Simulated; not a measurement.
# GaP (triplet): from Hartree-Fock to the top rungs, aug-cc-pVTZ, part 2 of 2

Gaussian basis; aug-cc-pVTZ, core rule «outside noble gas», up to 19 orbitals frozen.

**6. CCSDT(Q) on ROHF**

in.yaml reads:

```yaml
crystal:
  periodic: [false, false, false]
  atoms:
    - {symbol: P, position_ang: [0.000000, 0.000000, 0.000000]}
    - {symbol: Ga, position_ang: [0.000000, 0.000000, 2.129300]}
basis:
  gaussian: {orbitals: aug-cc-pVTZ}
magnetization: {spin_polarized: false, initial_magnetization: 2}
correlation: {method: ccsdt_q, electrons: outside_noble_gas}
```

Launch:

```bash
dft run in.yaml --threads 2 --pin off --events-out ev --progress --plain --max-ram 24576MiB --backend cuda --devices 0, --max-vram 18GiB
```

The log of the run:

```text
Functional definition: HF
  name "HF"
  cite "Fock, Z. Phys. 61, 126 (1930) doi:10.1007/BF01340294"
  parent pbe
  exchange = exact_x
  correlation = 0
1188 factors; integrals over basis functions are off by at most 1.4e-7 eV
mean field evaluation 1: about -61605.4172 eV, gradient 9.7e0 eV
mean field evaluation 2: about -61605.4740 eV, gradient 9.8e0 eV
mean field evaluation 4: about -61606.0802 eV, gradient 1.4e0 eV
mean field evaluation 8: about -61606.0974 eV, gradient 2.2e-1 eV
mean field evaluation 16: about -61605.6767 eV, gradient 7.8e0 eV
mean field evaluation 32: about -61606.1008 eV, gradient 2.2e-3 eV
mean field evaluation 64: about -61600.0070 eV, gradient 2.1e1 eV
mean field evaluation 96: about -61600.0070 eV, gradient 2.1e1 eV
mean field evaluation 128: about -61604.7382 eV, gradient 1.4e1 eV
mean field evaluation 160: about -61602.9084 eV, gradient 4.2e-2 eV
mean field evaluation 192: about -61599.2749 eV, gradient 1.8e-3 eV
mean field evaluation 224: about -61599.1700 eV, gradient 3.1e0 eV
mean field evaluation 256: about -61606.0974 eV, gradient 2.3e-1 eV
mean field evaluation 288: about -61601.8012 eV, gradient 1.1e0 eV
mean field evaluation 320: about -61605.1267 eV, gradient 1.2e1 eV
mean field evaluation 352: about -61597.1423 eV, gradient 3.1e0 eV
mean field evaluation 384: about -61606.1008 eV, gradient 5.6e-3 eV
mean field evaluation 416: about -61601.8049 eV, gradient 2.7e-3 eV
mean field evaluation 448: about -61602.5099 eV, gradient 1.1e-2 eV
mean field evaluation 480: about -61601.4177 eV, gradient 1.3e1 eV
mean field evaluation 512: about -61599.3698 eV, gradient 1.9e-2 eV
mean field evaluation 544: about -61599.2812 eV, gradient 1.4e0 eV
mean field evaluation 576: about -61599.2386 eV, gradient 1.8e0 eV
mean field -61606.19768010 eV, -2263.9860065632 hartree, gradient 6.5e-6 eV, S^2 2.000000; 11 other end points of the search recorded, 0 dependent functions left out
mean field evaluation 608: about -61606.3305 eV, gradient 6.1e-1 eV
mean field evaluation 640: about -61606.3298 eV, gradient 5.3e-1 eV
mean field evaluation 672: about -61606.3422 eV, gradient 3.0e-4 eV
mean field evaluation 704: about -61606.3359 eV, gradient 6.8e-1 eV
determinant -61606.19768010 eV, -2263.9860065632 hartree, with singles and doubles -61611.24621404 eV, -2264.1715367635 hartree
determinant -61606.10080612 eV, -2263.9824465099 hartree, with singles and doubles -61611.55003244 eV, -2264.1827018835 hartree
determinant -61602.90839895 eV, -2263.8651277104 hartree, with singles and doubles -61608.47612203 eV, -2264.0697377595 hartree
determinant -61602.73439570 eV, -2263.8587332088 hartree, with singles and doubles -61608.36584017 eV, -2264.0656849760 hartree
determinant -61606.19768010 eV, -2263.9860065632 hartree, with singles and doubles -61611.17864748 eV, -2264.1690537382 hartree
determinant -61606.10080612 eV, -2263.9824465099 hartree, with singles and doubles -61611.47618914 eV, -2264.1799881924 hartree
19 core orbitals not correlated: weight in the atoms' cores, before any rotation towards them, 0.996 or more for the frozen orbitals, at most 0.004 for the correlated occupied ones
reference -61606.10080612 eV, -2263.9824465099 hartree; 5, 3 occupied and 85, 87 virtual orbitals, 1188 factors
second order -4.67151397 eV of doubles, -0.12574841 eV of singles
cycle   1  -5.15381737 eV  change   -3.5e-1 eV  update   9.6e-2
cycle   2  -5.47807485 eV  change   -3.2e-1 eV  update   5.3e-2
cycle   3  -5.78383723 eV  change   -3.1e-1 eV  update   2.9e-2
cycle   4  -5.74874107 eV  change    3.5e-2 eV  update   1.1e-2
cycle   5  -5.74159686 eV  change    7.1e-3 eV  update   7.6e-3
cycle   6  -5.74995470 eV  change   -8.4e-3 eV  update   2.7e-3
cycle   7  -5.74951570 eV  change    4.4e-4 eV  update   1.8e-3
cycle   8  -5.74863124 eV  change    8.8e-4 eV  update   1.1e-3
cycle   9  -5.74974380 eV  change   -1.1e-3 eV  update   6.9e-4
cycle  10  -5.74938063 eV  change    3.6e-4 eV  update   3.1e-4
cycle  11  -5.74923124 eV  change    1.5e-4 eV  update   1.7e-4
cycle  12  -5.74935190 eV  change   -1.2e-4 eV  update   1.0e-4
cycle  13  -5.74945484 eV  change   -1.0e-4 eV  update   6.0e-5
cycle  14  -5.74949873 eV  change   -4.4e-5 eV  update   3.6e-5
cycle  15  -5.74951127 eV  change   -1.3e-5 eV  update   2.1e-5
cycle  16  -5.74949598 eV  change    1.5e-5 eV  update   1.3e-5
cycle  17  -5.74948888 eV  change    7.1e-6 eV  update   7.6e-6
cycle  18  -5.74949745 eV  change   -8.6e-6 eV  update   4.2e-6
cycle  19  -5.74950030 eV  change   -2.9e-6 eV  update   2.6e-6
cycle  20  -5.74950124 eV  change   -9.4e-7 eV  update   1.6e-6
cycle  21  -5.74950173 eV  change   -4.9e-7 eV  update   1.0e-6
cycle  22  -5.74950097 eV  change    7.6e-7 eV  update   6.0e-7
cycle  23  -5.74950019 eV  change    7.8e-7 eV  update   3.9e-7
perturbative correction -0.02563240 eV, -0.0009419734 hartree
Total energy: -61611.87593872 eV, -2264.1946787183 hartree
```

Run time: 24 s. Hardware: 1 × H100 (card shared with other runs) with 2 threads of AMD EPYC 7R13, shared host; peak host memory 0.96 GiB.

From the report: correlation -5.7751 eV; T1 0.030; largest double amplitude 0.06.

**7. CCSDT(Q) on UHF**

Changes to in.yaml since step 6:

```diff
@@ -7,3 +7,3 @@
   gaussian: {orbitals: aug-cc-pVTZ}
-magnetization: {spin_polarized: false, initial_magnetization: 2}
+magnetization: {spin_polarized: true, initial_magnetization: 2}
 correlation: {method: ccsdt_q, electrons: outside_noble_gas}
```

Launched as before.

The log of the run:

```text
Functional definition: HF
  name "HF"
  cite "Fock, Z. Phys. 61, 126 (1930) doi:10.1007/BF01340294"
  parent pbe
  exchange = exact_x
  correlation = 0
1188 factors; integrals over basis functions are off by at most 1.4e-7 eV
mean field evaluation 1: about -61605.3690 eV, gradient 9.1e0 eV
mean field evaluation 2: about -61605.4284 eV, gradient 9.1e0 eV
mean field evaluation 4: about -61606.2920 eV, gradient 1.6e0 eV
mean field evaluation 8: about -61606.3392 eV, gradient 2.4e-1 eV
mean field evaluation 16: about -61606.3422 eV, gradient 5.6e-6 eV
mean field evaluation 32: about -61606.4117 eV, gradient 2.5e-6 eV
mean field evaluation 64: about -61605.3690 eV, gradient 9.1e0 eV
mean field evaluation 96: about -61606.3509 eV, gradient 2.4e-6 eV
mean field evaluation 128: about -61606.3998 eV, gradient 2.3e-1 eV
mean field evaluation 160: about -61606.3313 eV, gradient 3.6e-1 eV
mean field evaluation 192: about -61605.0612 eV, gradient 6.6e0 eV
mean field evaluation 224: about -61606.0835 eV, gradient 2.6e0 eV
mean field evaluation 256: about -61604.3540 eV, gradient 1.1e-3 eV
mean field evaluation 288: about -61599.6151 eV, gradient 6.4e0 eV
mean field evaluation 320: about -61601.9825 eV, gradient 8.4e0 eV
mean field evaluation 352: about -61606.3422 eV, gradient 4.5e-3 eV
mean field evaluation 384: about -61602.9851 eV, gradient 4.8e-1 eV
mean field evaluation 416: about -61603.0976 eV, gradient 6.8e-1 eV
mean field evaluation 448: about -61603.8957 eV, gradient 4.4e0 eV
mean field evaluation 480: about -61603.9276 eV, gradient 7.4e-2 eV
mean field evaluation 512: about -61602.9345 eV, gradient 5.3e0 eV
mean field evaluation 544: about -61603.0163 eV, gradient 1.0e1 eV
mean field evaluation 576: about -61602.7451 eV, gradient 6.2e-1 eV
mean field evaluation 608: about -61602.7550 eV, gradient 1.1e-3 eV
mean field evaluation 640: about -61606.3422 eV, gradient 4.0e-3 eV
mean field evaluation 672: about -61603.9278 eV, gradient 1.4e-3 eV
mean field evaluation 704: about -61604.3540 eV, gradient 1.2e-3 eV
mean field evaluation 736: about -61602.8901 eV, gradient 5.1e-4 eV
mean field evaluation 768: about -61602.2558 eV, gradient 6.9e0 eV
mean field evaluation 800: about -61604.3532 eV, gradient 1.7e-1 eV
mean field evaluation 832: about -61600.8656 eV, gradient 5.0e-3 eV
mean field evaluation 864: about -61604.4984 eV, gradient 6.1e0 eV
mean field evaluation 896: about -61601.4395 eV, gradient 2.3e0 eV
mean field -61606.41165170 eV, -2263.9938698745 hartree, gradient 2.5e-6 eV, S^2 2.195826; 17 other end points of the search recorded, 0 dependent functions left out
determinant -61606.41165170 eV, -2263.9938698745 hartree, with singles and doubles -61611.35243689 eV, -2264.1754403812 hartree
determinant -61606.35089998 eV, -2263.9916372898 hartree, with singles and doubles -61611.25015505 eV, -2264.1716815928 hartree
determinant -61606.34221751 eV, -2263.9913182148 hartree, with singles and doubles -61611.56192745 eV, -2264.1831390173 hartree
determinant -61604.35401260 eV, -2263.9182530321 hartree, with singles and doubles -61608.58003849 eV, -2264.0735566192 hartree
determinant -61603.92776270 eV, -2263.9025886371 hartree, with singles and doubles -61608.49267265 eV, -2264.0703459838 hartree
determinant -61603.31442949 eV, -2263.8800490576 hartree, with singles and doubles -61608.39964638 eV, -2264.0669273312 hartree
determinant -61606.41165170 eV, -2263.9938698745 hartree, with singles and doubles -61611.43134556 eV, -2264.1783402213 hartree
determinant -61606.35089998 eV, -2263.9916372898 hartree, with singles and doubles -61611.18620129 eV, -2264.1693313356 hartree
determinant -61606.34221751 eV, -2263.9913182148 hartree, with singles and doubles -61611.49652351 eV, -2264.1807354667 hartree
19 core orbitals not correlated: weight in the atoms' cores, before any rotation towards them, 0.995 or more for the frozen orbitals, at most 0.005 for the correlated occupied ones
reference -61606.34221751 eV, -2263.9913182148 hartree; 5, 3 occupied and 85, 87 virtual orbitals, 1188 factors
second order -4.46704054 eV of doubles, -0.00000000 eV of singles
cycle   1  -4.89988949 eV  change   -4.3e-1 eV  update   9.6e-2
cycle   2  -5.26184079 eV  change   -3.6e-1 eV  update   5.1e-2
cycle   3  -5.54886088 eV  change   -2.9e-1 eV  update   3.1e-2
cycle   4  -5.51182322 eV  change    3.7e-2 eV  update   1.2e-2
cycle   5  -5.50778449 eV  change    4.0e-3 eV  update   8.3e-3
cycle   6  -5.51887370 eV  change   -1.1e-2 eV  update   3.5e-3
cycle   7  -5.51735973 eV  change    1.5e-3 eV  update   2.2e-3
cycle   8  -5.51620088 eV  change    1.2e-3 eV  update   1.2e-3
cycle   9  -5.51763256 eV  change   -1.4e-3 eV  update   7.4e-4
cycle  10  -5.51697505 eV  change    6.6e-4 eV  update   3.7e-4
cycle  11  -5.51688809 eV  change    8.7e-5 eV  update   2.4e-4
cycle  12  -5.51710206 eV  change   -2.1e-4 eV  update   1.4e-4
cycle  13  -5.51727550 eV  change   -1.7e-4 eV  update   8.9e-5
cycle  14  -5.51734439 eV  change   -6.9e-5 eV  update   4.2e-5
cycle  15  -5.51734202 eV  change    2.4e-6 eV  update   2.3e-5
cycle  16  -5.51732163 eV  change    2.0e-5 eV  update   1.4e-5
cycle  17  -5.51732015 eV  change    1.5e-6 eV  update   8.3e-6
cycle  18  -5.51732410 eV  change   -4.0e-6 eV  update   5.5e-6
cycle  19  -5.51732776 eV  change   -3.7e-6 eV  update   3.5e-6
cycle  20  -5.51732895 eV  change   -1.2e-6 eV  update   2.1e-6
cycle  21  -5.51732923 eV  change   -2.8e-7 eV  update   1.1e-6
cycle  22  -5.51732827 eV  change    9.6e-7 eV  update   6.0e-7
cycle  23  -5.51732776 eV  change    5.1e-7 eV  update   4.0e-7
perturbative correction -0.02595951 eV, -0.0009539942 hartree
Total energy: -61611.88550477 eV, -2264.1950302645 hartree
```

Run time: 27 s. Hardware: 1 × H100 (card shared with other runs) with 2 threads of AMD EPYC 7R13, shared host; peak host memory 0.93 GiB.

From the report: ⟨S²⟩ of the determinant 2.042 (pure triplet: 2.00); correlation -5.5433 eV; T1 0.030; largest double amplitude 0.05.

**8. CASSCF and MRCISD+Q, 8 electrons in 8 orbitals**

in.yaml reads:

```yaml
crystal:
  periodic: [false, false, false]
  atoms:
    - {symbol: P, position_ang: [0.000000, 0.000000, 0.000000]}
    - {symbol: Ga, position_ang: [0.000000, 0.000000, 2.129300]}
basis:
  gaussian: {orbitals: aug-cc-pVTZ}
magnetization: {spin_polarized: false, initial_magnetization: 2}
correlation: {method: fic_mrcisd_q, electrons: outside_noble_gas, active_space: {window: {electrons: 8, orbitals: 8}, shells: [{species: Ga, l: s, shell: 4}, {species: Ga, l: p, shell: 4}, {species: P, l: s, shell: 3}, {species: P, l: p, shell: 3}]}}
```

The command is unchanged.

The log of the run:

```text
Functional definition: HF
  name "HF"
  cite "Fock, Z. Phys. 61, 126 (1930) doi:10.1007/BF01340294"
  parent pbe
  exchange = exact_x
  correlation = 0
1188 factors; integrals over basis functions are off by at most 1.4e-7 eV
mean field evaluation 1: about -61605.4172 eV, gradient 9.7e0 eV
mean field evaluation 2: about -61605.4740 eV, gradient 9.8e0 eV
mean field evaluation 4: about -61606.0802 eV, gradient 1.4e0 eV
mean field evaluation 8: about -61606.0974 eV, gradient 2.2e-1 eV
mean field evaluation 16: about -61605.8963 eV, gradient 5.7e0 eV
mean field evaluation 32: about -61606.1008 eV, gradient 3.5e-5 eV
mean field evaluation 64: about -61605.6197 eV, gradient 7.6e0 eV
mean field evaluation 96: about -61606.1961 eV, gradient 3.9e-1 eV
mean field -61606.19768010 eV, -2263.9860065632 hartree, gradient 6.5e-6 eV, S^2 2.000000; 9 other end points of the search recorded, 0 dependent functions left out
reference -61606.19768010 eV, -2263.9860065632 hartree; 24, 22 occupied and 85, 87 virtual orbitals, 1188 factors
state -61607.77482418 eV, -2264.0439655388 hartree
contracted CI cycle   1: correlation 0.00000000 eV, 0.0000000000 hartree, residual 1.43e1 eV
contracted CI cycle   2: correlation -3.56628303 eV, -0.1310584840 hartree, residual 2.94e0 eV
contracted CI cycle   3: correlation -3.72292734 eV, -0.1368150564 hartree, residual 7.25e-1 eV
contracted CI cycle   4: correlation -3.73244586 eV, -0.1371648552 hartree, residual 1.93e-1 eV
contracted CI cycle   5: correlation -3.73312185 eV, -0.1371896978 hartree, residual 5.38e-2 eV
contracted CI cycle   6: correlation -3.73317307 eV, -0.1371915799 hartree, residual 1.50e-2 eV
contracted CI cycle   7: correlation -3.73317695 eV, -0.1371917224 hartree, residual 4.00e-3 eV
contracted CI cycle   8: correlation -3.73317721 eV, -0.1371917322 hartree, residual 1.08e-3 eV
state -61607.77482418 eV, -2264.0439655388 hartree; corrected -61611.83307099 eV, -2264.1931033586 hartree
Total energy: -61611.83307099 eV, -2264.1931033586 hartree
Checks for a lower state left out: starts, orbital_swaps
```

Run time: 13 s. Hardware: 1 × H100 (card shared with other runs) with 2 threads of AMD EPYC 7R13, shared host; peak host memory 0.86 GiB.

From the report: 1,216 determinants; active occupations 1.99, 1.94, 1.94, 1.01, 0.99, 0.06, 0.03, 0.03.

**9. CASSCF and NEVPT2, 8 electrons in 8 orbitals**

in.yaml reads:

```yaml
crystal:
  periodic: [false, false, false]
  atoms:
    - {symbol: P, position_ang: [0.000000, 0.000000, 0.000000]}
    - {symbol: Ga, position_ang: [0.000000, 0.000000, 2.129300]}
basis:
  gaussian: {orbitals: aug-cc-pVTZ}
magnetization: {spin_polarized: false, initial_magnetization: 2}
correlation: {method: sc_nevpt2, electrons: outside_noble_gas, active_space: {window: {electrons: 8, orbitals: 8}, shells: [{species: Ga, l: s, shell: 4}, {species: Ga, l: p, shell: 4}, {species: P, l: s, shell: 3}, {species: P, l: p, shell: 3}]}}
```

The command is unchanged.

The log of the run:

```text
Functional definition: HF
  name "HF"
  cite "Fock, Z. Phys. 61, 126 (1930) doi:10.1007/BF01340294"
  parent pbe
  exchange = exact_x
  correlation = 0
1188 factors; integrals over basis functions are off by at most 1.4e-7 eV
mean field evaluation 1: about -61605.4172 eV, gradient 9.7e0 eV
mean field evaluation 2: about -61605.4740 eV, gradient 9.8e0 eV
mean field evaluation 4: about -61606.0802 eV, gradient 1.4e0 eV
mean field evaluation 8: about -61606.0974 eV, gradient 2.2e-1 eV
mean field evaluation 16: about -61605.8963 eV, gradient 5.7e0 eV
mean field evaluation 32: about -61606.1008 eV, gradient 3.5e-5 eV
mean field evaluation 64: about -61605.6197 eV, gradient 7.6e0 eV
mean field evaluation 96: about -61606.1961 eV, gradient 3.9e-1 eV
mean field -61606.19768010 eV, -2263.9860065632 hartree, gradient 6.5e-6 eV, S^2 2.000000; 9 other end points of the search recorded, 0 dependent functions left out
reference -61606.19768010 eV, -2263.9860065632 hartree; 24, 22 occupied and 85, 87 virtual orbitals, 1188 factors
state -61607.77482418 eV, -2264.0439655388 hartree
state -61607.77482418 eV, -2264.0439655388 hartree; corrected -61610.94297156 eV, -2264.1603928078 hartree
Total energy: -61610.94297156 eV, -2264.1603928078 hartree
Checks for a lower state left out: starts, orbital_swaps
```

Wall time 12 s (1 × H100 (card shared with other runs) with 2 threads of AMD EPYC 7R13, shared host); peak host memory 0.8 GiB.

From the report: 1,216 determinants; active occupations 1.99, 1.94, 1.94, 1.01, 0.99, 0.06, 0.03, 0.03.

**10. How many determinants matter**

Natural occupations of the CASSCF valence state about the gap (report; correlated orbitals 1 to 8): 1.988, 1.945, 1.943, 1.012, 0.990, 0.063, 0.031, 0.029. The count of effectively unpaired electrons, Σ n²(2 − n)², is 2.05; a single determinant of this spin has 2.

**11. All levels against the top one**

The yardstick is UCCSDT(Q), where the cluster series has nearly closed. Rows without a time come out of other runs: HF, MP2 and CCSD of CCSD(T), CCSDT of CCSDT(Q), CASSCF and MRCISD of the multireference runs. The times of RCCSD(T), UCCSD(T) include forces.

Differences are taken before rounding.

```tsv
method	energy from the lowest ROHF (meV)	from UCCSDT(Q) (meV)	time
ROHF	0.0	+5687.8	
UHF	-213.0	+5474.8	16 s
RMP2	-4700.4	+987.5	
UMP2	-4611.6	+1076.3	
RCCSD	-5278.5	+409.3	
UCCSD	-5298.8	+389.0	
RCCSD(T)	-5615.4	+72.4	25 s (GPU)
UCCSD(T)	-5619.1	+68.7	21 s (GPU)
BCCD(T)	-5613.3	+74.6	17 s (GPU)
RCCSDT	-5652.7	+35.2	
UCCSDT	-5661.9	+26.0	
RCCSDT(Q)	-5678.3	+9.6	24 s (GPU)
UCCSDT(Q)	-5687.8	0	27 s (GPU)
CASSCF valence	-1577.2	+4110.7	
NEVPT2 valence	-4745.3	+942.5	12 s (GPU)
MRCISD valence	-5310.3	+377.5	
MRCISD+Q valence	-5635.4	+52.4	13 s (GPU)
```

Some runs used a GPU and others CPU threads alone; cost is compared among the GPU runs only.

Among the levels timed on like hardware and quicker than the yardstick, those that no quicker one beats, quickest first: NEVPT2 valence (12 s, +942.5 meV); MRCISD+Q valence (13 s, +52.4 meV); RCCSDT(Q) (24 s, +9.6 meV).

**12. Summary of results**

This closing draws on all 2 parts.

| quantity | value |
| --- | --- |
| UCCSDT(Q) from the ROHF energy | -5.6878 eV |
| RMP2 from UCCSDT(Q) | +987.5 meV |
| UMP2 from UCCSDT(Q) | +1076.3 meV |
| RCCSD from UCCSDT(Q) | +409.3 meV |
| RCCSD(T) from UCCSDT(Q) | +72.4 meV |
| UCCSD(T) from UCCSDT(Q) | +68.7 meV |
| RCCSDT(Q) from UCCSDT(Q) | +9.6 meV |
| NEVPT2 valence from UCCSDT(Q) | +942.5 meV |
| MRCISD+Q valence from UCCSDT(Q) | +52.4 meV |
| levels within 1 kcal/mol (43 meV) | RCCSDT, UCCSDT, RCCSDT(Q) |
| T1 diagnostic | 0.029 |
| effectively unpaired electrons | 2.05 |

What this shows: RCCSD(T) lands +72.4 meV from the yardstick (1.3 % of the correlation energy). One determinant dominates. Of the multireference levels listed MRCISD+Q valence comes nearest in total energy (+52.4 meV), which doesn't show that its space is the better one. Coupled cluster took another determinant than the lowest Hartree-Fock one. These misses are within one basis, not against nature; the frozen cores of restricted and unrestricted runs differ, which can shift their rows.

The ROHF row is the lowest solution found; coupled cluster stands on another one, 0.10 eV higher.

For cost: RCCSDT(Q) gets within 9.6 meV in 24 s, where UCCSDT(Q) took 27 s; the quickest level in the cost chart, NEVPT2 valence, takes 12 s and misses by 942.5 meV.
